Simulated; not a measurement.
# TaC (doublet): PBE, BLYP, r2SCAN, B97M-V, PBE0, B3LYP, wB97M-V over vertical spin and charge gaps, def2-QZVPP

How well do these functionals follow the top wave-function level for TaC (doublet) over vertical spin and charge gaps?

Computed with an electronic-structure code, Gaussian basis. Level: def2-QZVPP, all electrons in the functionals.

To be run: PBE, BLYP, r2SCAN, B97M-V, PBE0, B3LYP, wB97M-V, at charge 0, doublet; charge 0, quartet; charge 1, singlet; charge 1, triplet.

2 further runs of the same task are left out: 2 set aside as unsound or not needed. Runs told in other sessions of the task aren't counted.

### Step 1. The geometry

The geometry is a PBE0/def2-TZVP stationary point (not a proven minimum). No spin-orbit coupling is included. Elements past krypton take def2 core potentials.

2 atoms, charge 0, spin multiplicity 2.

Atoms are counted from 1 here; the program's logs count them from 0.

Bond lengths: Ta1–C2 1.746 Å.

As a file:

```
Ta    0.0000    0.0000    0.0000
C     0.0000    0.0000    1.7456
```

No dispersion term is added; B97M-V, wB97M-V hold VV10 nonlocal correlation. B3LYP takes the VWN-RPA correlation.

The geometry shown and the zero of energy belong to the point charge 0, doublet. The yardstick, UCCSD(T), and other wave-function levels (R restricted, U unrestricted, valence and pair active spaces) come from earlier runs.

### Step 2. PBE, charge 0, doublet

in.yaml reads:

```yaml
crystal:
  periodic: [false, false, false]
  atoms:
    - {symbol: Ta, position_ang: [0.000000, 0.000000, 0.000000]}
    - {symbol: C, position_ang: [0.000000, 0.000000, 1.745600]}
basis:
  gaussian: {orbitals: "def2-QZVPP.json"}
magnetization: {spin_polarized: true, initial_magnetization: 1}
hamiltonian: {xc: {name: PBE}}
output: {orbitals: {seedname: orbitals}}
```

Run with:

```sh
$ dft run in.yaml --threads 2 --pin off --events-out ev --progress --plain --max-ram 16896MiB --backend cuda --devices 0, --max-vram 18GiB
```

Log, cut to the lines that bear on the results:

```text
Functional definition: PBE
  name "PBE"
  cite "Perdew, Burke & Ernzerhof, Phys. Rev. Lett. 77, 3865 (1996) doi:10.1103/PhysRevLett.77.3865"
  parent pbe
[...]
557 factors; their error is unknown
[...]
mean field -2581.61165481 eV, -94.8724784350 hartree, gradient 2.4e-5 eV, S^2 1.281961; 15 other end points of the search recorded, 0 dependent functions left out
reference -2581.61168797 eV, -94.8724796537 hartree; 10, 9 occupied and 128, 129 virtual orbitals, 557 factors
Total energy: -2581.61168797 eV, -94.8724796537 hartree
```

It took 30 s on 1 × H100 (card shared with other runs) with 2 threads of AMD EPYC 7R13, shared host; peak host memory 0.82 GiB.

From the report: ⟨S²⟩ of the determinant 1.282 (pure doublet: 0.75). The determinant of PBE (⟨S²⟩ 1.28) is far from a pure spin state, so its energy mixes those of several spin states; that is harmless only where they are near-degenerate.

### Step 3. PBE, charge 0, quartet

in.yaml: that of step 2 with these lines changed.

```diff
@@ -7,3 +7,3 @@
   gaussian: {orbitals: "def2-QZVPP.json"}
-magnetization: {spin_polarized: true, initial_magnetization: 1}
+magnetization: {spin_polarized: true, initial_magnetization: 3}
 hamiltonian: {xc: {name: PBE}}
```

Launched as before.

Log, cut to the lines that bear on the results:

```text
Functional definition: PBE
  name "PBE"
  cite "Perdew, Burke & Ernzerhof, Phys. Rev. Lett. 77, 3865 (1996) doi:10.1103/PhysRevLett.77.3865"
  parent pbe
[...]
557 factors; their error is unknown
[...]
mean field -2581.33885717 eV, -94.8624533067 hartree, gradient 3.0e-5 eV, S^2 3.765936; 8 other end points of the search recorded, 0 dependent functions left out
reference -2581.33889508 eV, -94.8624546999 hartree; 11, 8 occupied and 127, 130 virtual orbitals, 557 factors
Total energy: -2581.33889508 eV, -94.8624546999 hartree
```

It took 4.9 s on 1 × H100 (card shared with other runs) with 2 threads of AMD EPYC 7R13, shared host; peak host memory 0.83 GiB.

From the report: ⟨S²⟩ of the determinant 3.766 (pure quartet: 3.75).

From charge 0, doublet: +0.273 eV.

### Step 4. PBE, charge 1, singlet

in.yaml: that of step 3 with these lines changed.

```diff
@@ -7,3 +7,4 @@
   gaussian: {orbitals: "def2-QZVPP.json"}
-magnetization: {spin_polarized: true, initial_magnetization: 3}
+total_charge: 1
+magnetization: {spin_polarized: true, initial_magnetization: 0}
 hamiltonian: {xc: {name: PBE}}
```

Same command.

Log, cut to the lines that bear on the results:

```text
Functional definition: PBE
  name "PBE"
  cite "Perdew, Burke & Ernzerhof, Phys. Rev. Lett. 77, 3865 (1996) doi:10.1103/PhysRevLett.77.3865"
  parent pbe
[...]
557 factors; their error is unknown
[...]
mean field -2573.69856181 eV, -94.5816776308 hartree, gradient 3.0e-6 eV, S^2 0.859417; 13 other end points of the search recorded, 0 dependent functions left out
reference -2573.69859918 eV, -94.5816790043 hartree; 9, 9 occupied and 129, 129 virtual orbitals, 557 factors
Total energy: -2573.69859918 eV, -94.5816790043 hartree
```

Wall time 25 s (1 × H100 (card shared with other runs) with 2 threads of AMD EPYC 7R13, shared host); peak host memory 0.83 GiB.

From the report: ⟨S²⟩ of the determinant 0.859 (pure singlet: 0.00). The determinant of PBE (⟨S²⟩ 0.86) is far from a pure spin state, so its energy mixes those of several spin states; that is harmless only where they are near-degenerate.

From charge 0, doublet: +7.913 eV.

### Step 5. PBE, charge 1, triplet

in.yaml: that of step 4 with these lines changed.

```diff
@@ -8,3 +8,3 @@
 total_charge: 1
-magnetization: {spin_polarized: true, initial_magnetization: 0}
+magnetization: {spin_polarized: true, initial_magnetization: 2}
 hamiltonian: {xc: {name: PBE}}
```

The command is unchanged.

Log, cut to the lines that bear on the results:

```text
Functional definition: PBE
  name "PBE"
  cite "Perdew, Burke & Ernzerhof, Phys. Rev. Lett. 77, 3865 (1996) doi:10.1103/PhysRevLett.77.3865"
  parent pbe
[...]
557 factors; their error is unknown
[...]
mean field -2573.62426604 eV, -94.5789473119 hartree, gradient 2.5e-6 eV, S^2 2.004115; 12 other end points of the search recorded, 0 dependent functions left out
reference -2573.62430443 eV, -94.5789487225 hartree; 10, 8 occupied and 128, 130 virtual orbitals, 557 factors
Total energy: -2573.62430443 eV, -94.5789487225 hartree
```

Wall time 33 s (1 × H100 (card shared with other runs) with 2 threads of AMD EPYC 7R13, shared host); peak host memory 0.83 GiB.

From the report: ⟨S²⟩ of the determinant 2.004 (pure triplet: 2.00).

From charge 0, doublet: +7.987 eV.

### Step 6. BLYP, charge 0, doublet

in.yaml reads:

```yaml
crystal:
  periodic: [false, false, false]
  atoms:
    - {symbol: Ta, position_ang: [0.000000, 0.000000, 0.000000]}
    - {symbol: C, position_ang: [0.000000, 0.000000, 1.745600]}
basis:
  gaussian: {orbitals: "def2-QZVPP.json"}
magnetization: {spin_polarized: true, initial_magnetization: 1}
hamiltonian: {xc: {name: BLYP}}
```

Same command.

Log, cut to the lines that bear on the results:

```text
Functional definition: BLYP
  name "BLYP"
  cite "Becke, Phys. Rev. A 38, 3098 (1988) doi:10.1103/PhysRevA.38.3098"
  cite "Lee, Yang & Parr, Phys. Rev. B 37, 785 (1988) doi:10.1103/PhysRevB.37.785"
[...]
557 factors; their error is unknown
[...]
mean field -2581.61453608 eV, -94.8725843198 hartree, gradient 1.4e-5 eV, S^2 1.114993; 7 other end points of the search recorded, 0 dependent functions left out
reference -2581.61476830 eV, -94.8725928537 hartree; 10, 9 occupied and 128, 129 virtual orbitals, 557 factors
Total energy: -2581.61476830 eV, -94.8725928537 hartree
```

It took 28 s on 1 × H100 (card shared with other runs) with 2 threads of AMD EPYC 7R13, shared host; peak host memory 0.82 GiB.

From the report: ⟨S²⟩ of the determinant 1.115 (pure doublet: 0.75).

### Step 7. BLYP, charge 0, quartet

in.yaml: that of step 6 with these lines changed.

```diff
@@ -7,3 +7,3 @@
   gaussian: {orbitals: "def2-QZVPP.json"}
-magnetization: {spin_polarized: true, initial_magnetization: 1}
+magnetization: {spin_polarized: true, initial_magnetization: 3}
 hamiltonian: {xc: {name: BLYP}}
```

Launched as before.

Log, cut to the lines that bear on the results:

```text
Functional definition: BLYP
  name "BLYP"
  cite "Becke, Phys. Rev. A 38, 3098 (1988) doi:10.1103/PhysRevA.38.3098"
  cite "Lee, Yang & Parr, Phys. Rev. B 37, 785 (1988) doi:10.1103/PhysRevB.37.785"
[...]
557 factors; their error is unknown
[...]
mean field -2581.21565923 eV, -94.8579258660 hartree, gradient 2.3e-5 eV, S^2 3.758799; 10 other end points of the search recorded, 0 dependent functions left out
reference -2581.21589793 eV, -94.8579346378 hartree; 11, 8 occupied and 127, 130 virtual orbitals, 557 factors
Total energy: -2581.21589793 eV, -94.8579346378 hartree
```

Run time: 4.9 s. Hardware: 1 × H100 (card shared with other runs) with 2 threads of AMD EPYC 7R13, shared host; peak host memory 0.83 GiB.

From the report: ⟨S²⟩ of the determinant 3.759 (pure quartet: 3.75).

From charge 0, doublet: +0.399 eV.

### Step 8. BLYP, charge 1, singlet

in.yaml: that of step 7 with these lines changed.

```diff
@@ -7,3 +7,4 @@
   gaussian: {orbitals: "def2-QZVPP.json"}
-magnetization: {spin_polarized: true, initial_magnetization: 3}
+total_charge: 1
+magnetization: {spin_polarized: true, initial_magnetization: 0}
 hamiltonian: {xc: {name: BLYP}}
```

Same command.

Log, cut to the lines that bear on the results:

```text
Functional definition: BLYP
  name "BLYP"
  cite "Becke, Phys. Rev. A 38, 3098 (1988) doi:10.1103/PhysRevA.38.3098"
  cite "Lee, Yang & Parr, Phys. Rev. B 37, 785 (1988) doi:10.1103/PhysRevB.37.785"
[...]
557 factors; their error is unknown
[...]
mean field -2573.78116900 eV, -94.5847133891 hartree, gradient 1.1e-5 eV, S^2 0.847965; 15 other end points of the search recorded, 0 dependent functions left out
reference -2573.78141756 eV, -94.5847225237 hartree; 9, 9 occupied and 129, 129 virtual orbitals, 557 factors
Total energy: -2573.78141756 eV, -94.5847225237 hartree
```

Wall time 13 s (1 × H100 (card shared with other runs) with 2 threads of AMD EPYC 7R13, shared host); peak host memory 0.83 GiB.

From the report: ⟨S²⟩ of the determinant 0.848 (pure singlet: 0.00). The determinant of BLYP (⟨S²⟩ 0.85) is far from a pure spin state, so its energy mixes those of several spin states; that is harmless only where they are near-degenerate.

From charge 0, doublet: +7.833 eV.

### Step 9. BLYP, charge 1, triplet

in.yaml: that of step 8 with these lines changed.

```diff
@@ -8,3 +8,3 @@
 total_charge: 1
-magnetization: {spin_polarized: true, initial_magnetization: 0}
+magnetization: {spin_polarized: true, initial_magnetization: 2}
 hamiltonian: {xc: {name: BLYP}}
```

The command is unchanged.

Log, cut to the lines that bear on the results:

```text
Functional definition: BLYP
  name "BLYP"
  cite "Becke, Phys. Rev. A 38, 3098 (1988) doi:10.1103/PhysRevA.38.3098"
  cite "Lee, Yang & Parr, Phys. Rev. B 37, 785 (1988) doi:10.1103/PhysRevB.37.785"
[...]
557 factors; their error is unknown
[...]
mean field -2573.70624170 eV, -94.5819598616 hartree, gradient 8.9e-6 eV, S^2 2.003052; 12 other end points of the search recorded, 0 dependent functions left out
reference -2573.70648985 eV, -94.5819689810 hartree; 10, 8 occupied and 128, 130 virtual orbitals, 557 factors
Total energy: -2573.70648985 eV, -94.5819689810 hartree
```

It took 31 s on 1 × H100 (card shared with other runs) with 2 threads of AMD EPYC 7R13, shared host; peak host memory 0.84 GiB.

From the report: ⟨S²⟩ of the determinant 2.003 (pure triplet: 2.00).

From charge 0, doublet: +7.908 eV.

### Step 10. r2SCAN, charge 0, doublet

in.yaml reads:

```yaml
crystal:
  periodic: [false, false, false]
  atoms:
    - {symbol: Ta, position_ang: [0.000000, 0.000000, 0.000000]}
    - {symbol: C, position_ang: [0.000000, 0.000000, 1.745600]}
basis:
  gaussian: {orbitals: "def2-QZVPP.json"}
magnetization: {spin_polarized: true, initial_magnetization: 1}
hamiltonian: {xc: {name: r2SCAN}}
```

Same command.

Log, cut to the lines that bear on the results:

```text
Functional definition: r2SCAN
  name "r2SCAN"
  cite "Furness, Kaplan, Ning, Perdew & Sun, J. Phys. Chem. Lett. 11, 8208 (2020) doi:10.1021/acs.jpclett.0c02405"
  cite "Furness, Kaplan, Ning, Perdew & Sun, J. Phys. Chem. Lett. 11, 9248 (2020) doi:10.1021/acs.jpclett.0c03077"
  parent r2scan
[...]
557 factors; their error is unknown
[...]
mean field -2582.04463180 eV, -94.8883900458 hartree, gradient 6.0e-6 eV, S^2 1.560232; 19 other end points of the search recorded, 0 dependent functions left out
reference -2582.04465130 eV, -94.8883907627 hartree; 10, 9 occupied and 128, 129 virtual orbitals, 557 factors
Total energy: -2582.04465130 eV, -94.8883907627 hartree
```

Run time: 28 s. Hardware: 1 × H100 (card shared with other runs) with 2 threads of AMD EPYC 7R13, shared host; peak host memory 0.88 GiB.

From the report: ⟨S²⟩ of the determinant 1.560 (pure doublet: 0.75). The determinant of r2SCAN (⟨S²⟩ 1.56) is far from a pure spin state, so its energy mixes those of several spin states; that is harmless only where they are near-degenerate.

### Step 11. r2SCAN, charge 0, quartet

in.yaml: that of step 10 with these lines changed.

```diff
@@ -7,3 +7,3 @@
   gaussian: {orbitals: "def2-QZVPP.json"}
-magnetization: {spin_polarized: true, initial_magnetization: 1}
+magnetization: {spin_polarized: true, initial_magnetization: 3}
 hamiltonian: {xc: {name: r2SCAN}}
```

Launched as before.

Log, cut to the lines that bear on the results:

```text
Functional definition: r2SCAN
  name "r2SCAN"
  cite "Furness, Kaplan, Ning, Perdew & Sun, J. Phys. Chem. Lett. 11, 8208 (2020) doi:10.1021/acs.jpclett.0c02405"
  cite "Furness, Kaplan, Ning, Perdew & Sun, J. Phys. Chem. Lett. 11, 9248 (2020) doi:10.1021/acs.jpclett.0c03077"
  parent r2scan
[...]
557 factors; their error is unknown
[...]
mean field -2582.03660521 eV, -94.8880950743 hartree, gradient 1.6e-5 eV, S^2 3.781039; 9 other end points of the search recorded, 0 dependent functions left out
reference -2582.03662266 eV, -94.8880957154 hartree; 11, 8 occupied and 127, 130 virtual orbitals, 557 factors
Total energy: -2582.03662266 eV, -94.8880957154 hartree
```

Wall time 7 s (1 × H100 (card shared with other runs) with 2 threads of AMD EPYC 7R13, shared host); peak host memory 0.87 GiB.

From the report: ⟨S²⟩ of the determinant 3.781 (pure quartet: 3.75).

From charge 0, doublet: +0.008 eV.

### Step 12. r2SCAN, charge 1, singlet

in.yaml: that of step 11 with these lines changed.

```diff
@@ -7,3 +7,4 @@
   gaussian: {orbitals: "def2-QZVPP.json"}
-magnetization: {spin_polarized: true, initial_magnetization: 3}
+total_charge: 1
+magnetization: {spin_polarized: true, initial_magnetization: 0}
 hamiltonian: {xc: {name: r2SCAN}}
```

The command is unchanged.

Log, cut to the lines that bear on the results:

```text
Functional definition: r2SCAN
  name "r2SCAN"
  cite "Furness, Kaplan, Ning, Perdew & Sun, J. Phys. Chem. Lett. 11, 8208 (2020) doi:10.1021/acs.jpclett.0c02405"
  cite "Furness, Kaplan, Ning, Perdew & Sun, J. Phys. Chem. Lett. 11, 9248 (2020) doi:10.1021/acs.jpclett.0c03077"
  parent r2scan
[...]
557 factors; their error is unknown
[...]
mean field -2574.18669272 eV, -94.5996161110 hartree, gradient 4.7e-6 eV, S^2 1.016897; 23 other end points of the search recorded, 0 dependent functions left out
reference -2574.18670648 eV, -94.5996166169 hartree; 9, 9 occupied and 129, 129 virtual orbitals, 557 factors
Total energy: -2574.18670648 eV, -94.5996166169 hartree
```

It took 16 s on 1 × H100 (card shared with other runs) with 2 threads of AMD EPYC 7R13, shared host; peak host memory 0.86 GiB.

From the report: ⟨S²⟩ of the determinant 1.017 (pure singlet: 0.00). The determinant of r2SCAN (⟨S²⟩ 1.02) is far from a pure spin state, so its energy mixes those of several spin states; that is harmless only where they are near-degenerate.

From charge 0, doublet: +7.858 eV.

### Step 13. r2SCAN, charge 1, triplet

in.yaml: that of step 12 with these lines changed.

```diff
@@ -8,3 +8,3 @@
 total_charge: 1
-magnetization: {spin_polarized: true, initial_magnetization: 0}
+magnetization: {spin_polarized: true, initial_magnetization: 2}
 hamiltonian: {xc: {name: r2SCAN}}
```

Same command.

Log, cut to the lines that bear on the results:

```text
Functional definition: r2SCAN
  name "r2SCAN"
  cite "Furness, Kaplan, Ning, Perdew & Sun, J. Phys. Chem. Lett. 11, 8208 (2020) doi:10.1021/acs.jpclett.0c02405"
  cite "Furness, Kaplan, Ning, Perdew & Sun, J. Phys. Chem. Lett. 11, 9248 (2020) doi:10.1021/acs.jpclett.0c03077"
  parent r2scan
[...]
557 factors; their error is unknown
[...]
mean field -2574.19928159 eV, -94.6000787436 hartree, gradient 1.1e-5 eV, S^2 2.012791; 8 other end points of the search recorded, 0 dependent functions left out
reference -2574.19929566 eV, -94.6000792606 hartree; 10, 8 occupied and 128, 130 virtual orbitals, 557 factors
Total energy: -2574.19929566 eV, -94.6000792606 hartree
```

Wall time 14 s (1 × H100 (card shared with other runs) with 2 threads of AMD EPYC 7R13, shared host); peak host memory 0.84 GiB.

From the report: ⟨S²⟩ of the determinant 2.013 (pure triplet: 2.00).

From charge 0, doublet: +7.845 eV.

### Step 14. B97M-V, charge 0, doublet

in.yaml reads:

```yaml
crystal:
  periodic: [false, false, false]
  atoms:
    - {symbol: Ta, position_ang: [0.000000, 0.000000, 0.000000]}
    - {symbol: C, position_ang: [0.000000, 0.000000, 1.745600]}
basis:
  gaussian: {orbitals: "def2-QZVPP.json"}
magnetization: {spin_polarized: true, initial_magnetization: 1}
hamiltonian: {xc: {name: B97M-V}}
```

Same command.

Log, cut to the lines that bear on the results:

```text
Functional definition: B97M-V
  name "B97M-V"
  cite "Mardirossian & Head-Gordon, J. Chem. Phys. 142, 074111 (2015) doi:10.1063/1.4907719"
  cite "Becke, J. Chem. Phys. 107, 8554 (1997) doi:10.1063/1.475007"
  cite "Vydrov & Van Voorhis, J. Chem. Phys. 133, 244103 (2010) doi:10.1063/1.3521275"
  # Of w^i u^j: cxij and so on, Table III.
[...]
  gx(w, u) = cx00 + cx01*u + cx02*u^2 + (cx10 + cx11*u)*w
[...]
  gos(w, u) = cos00 + cos01*u + cos03*u^3 + cos10*w + cos32*w^3*u^2
[...]
      + integral(e_c_pw_mod_opposite_spin*gos(b97_w_opposite, b97_u_opposite)) + vv10(b, c)
557 factors; their error is unknown
[...]
mean field -2581.71674342 eV, -94.8763403703 hartree, gradient 5.8e-6 eV, S^2 1.292574; 20 other end points of the search recorded, 0 dependent functions left out
reference -2581.71679282 eV, -94.8763421858 hartree; 10, 9 occupied and 128, 129 virtual orbitals, 557 factors
Total energy: -2581.71679282 eV, -94.8763421858 hartree
```

It took 67 s on 1 × H100 (card shared with other runs) with 2 threads of AMD EPYC 7R13, shared host; peak host memory 0.95 GiB.

From the report: ⟨S²⟩ of the determinant 1.293 (pure doublet: 0.75). The determinant of B97M-V (⟨S²⟩ 1.29) is far from a pure spin state, so its energy mixes those of several spin states; that is harmless only where they are near-degenerate.

### Step 15. B97M-V, charge 0, quartet

in.yaml: that of step 14 with these lines changed.

```diff
@@ -7,3 +7,3 @@
   gaussian: {orbitals: "def2-QZVPP.json"}
-magnetization: {spin_polarized: true, initial_magnetization: 1}
+magnetization: {spin_polarized: true, initial_magnetization: 3}
 hamiltonian: {xc: {name: B97M-V}}
```

Same command.

Log, cut to the lines that bear on the results:

```text
Functional definition: B97M-V
  name "B97M-V"
  cite "Mardirossian & Head-Gordon, J. Chem. Phys. 142, 074111 (2015) doi:10.1063/1.4907719"
  cite "Becke, J. Chem. Phys. 107, 8554 (1997) doi:10.1063/1.475007"
  cite "Vydrov & Van Voorhis, J. Chem. Phys. 133, 244103 (2010) doi:10.1063/1.3521275"
  # Of w^i u^j: cxij and so on, Table III.
[...]
  gx(w, u) = cx00 + cx01*u + cx02*u^2 + (cx10 + cx11*u)*w
[...]
  gos(w, u) = cos00 + cos01*u + cos03*u^3 + cos10*w + cos32*w^3*u^2
[...]
      + integral(e_c_pw_mod_opposite_spin*gos(b97_w_opposite, b97_u_opposite)) + vv10(b, c)
557 factors; their error is unknown
[...]
mean field -2581.75084385 eV, -94.8775935378 hartree, gradient 2.9e-5 eV, S^2 3.769377; 6 other end points of the search recorded, 0 dependent functions left out
reference -2581.75089848 eV, -94.8775955456 hartree; 11, 8 occupied and 127, 130 virtual orbitals, 557 factors
Total energy: -2581.75089848 eV, -94.8775955456 hartree
```

Run time: 16 s. Hardware: 1 × H100 (card shared with other runs) with 2 threads of AMD EPYC 7R13, shared host; peak host memory 0.95 GiB.

From the report: ⟨S²⟩ of the determinant 3.769 (pure quartet: 3.75).

From charge 0, doublet: -0.034 eV.

### Step 16. B97M-V, charge 1, singlet

in.yaml: that of step 15 with these lines changed.

```diff
@@ -7,3 +7,4 @@
   gaussian: {orbitals: "def2-QZVPP.json"}
-magnetization: {spin_polarized: true, initial_magnetization: 3}
+total_charge: 1
+magnetization: {spin_polarized: true, initial_magnetization: 0}
 hamiltonian: {xc: {name: B97M-V}}
```

The command is unchanged.

Log, cut to the lines that bear on the results:

```text
Functional definition: B97M-V
  name "B97M-V"
  cite "Mardirossian & Head-Gordon, J. Chem. Phys. 142, 074111 (2015) doi:10.1063/1.4907719"
  cite "Becke, J. Chem. Phys. 107, 8554 (1997) doi:10.1063/1.475007"
  cite "Vydrov & Van Voorhis, J. Chem. Phys. 133, 244103 (2010) doi:10.1063/1.3521275"
  # Of w^i u^j: cxij and so on, Table III.
[...]
  gx(w, u) = cx00 + cx01*u + cx02*u^2 + (cx10 + cx11*u)*w
[...]
  gos(w, u) = cos00 + cos01*u + cos03*u^3 + cos10*w + cos32*w^3*u^2
[...]
      + integral(e_c_pw_mod_opposite_spin*gos(b97_w_opposite, b97_u_opposite)) + vv10(b, c)
557 factors; their error is unknown
[...]
mean field -2573.99656163 eV, -94.5926289222 hartree, gradient 1.3e-5 eV, S^2 0.907046; 17 other end points of the search recorded, 0 dependent functions left out
reference -2573.99661879 eV, -94.5926310228 hartree; 9, 9 occupied and 129, 129 virtual orbitals, 557 factors
Total energy: -2573.99661879 eV, -94.5926310228 hartree
```

It took 16 s on 1 × H100 (card shared with other runs) with 2 threads of AMD EPYC 7R13, shared host; peak host memory 0.95 GiB.

From the report: ⟨S²⟩ of the determinant 0.907 (pure singlet: 0.00). The determinant of B97M-V (⟨S²⟩ 0.91) is far from a pure spin state, so its energy mixes those of several spin states; that is harmless only where they are near-degenerate.

From charge 0, doublet: +7.720 eV.

(Part 1 of 2 ends here.)
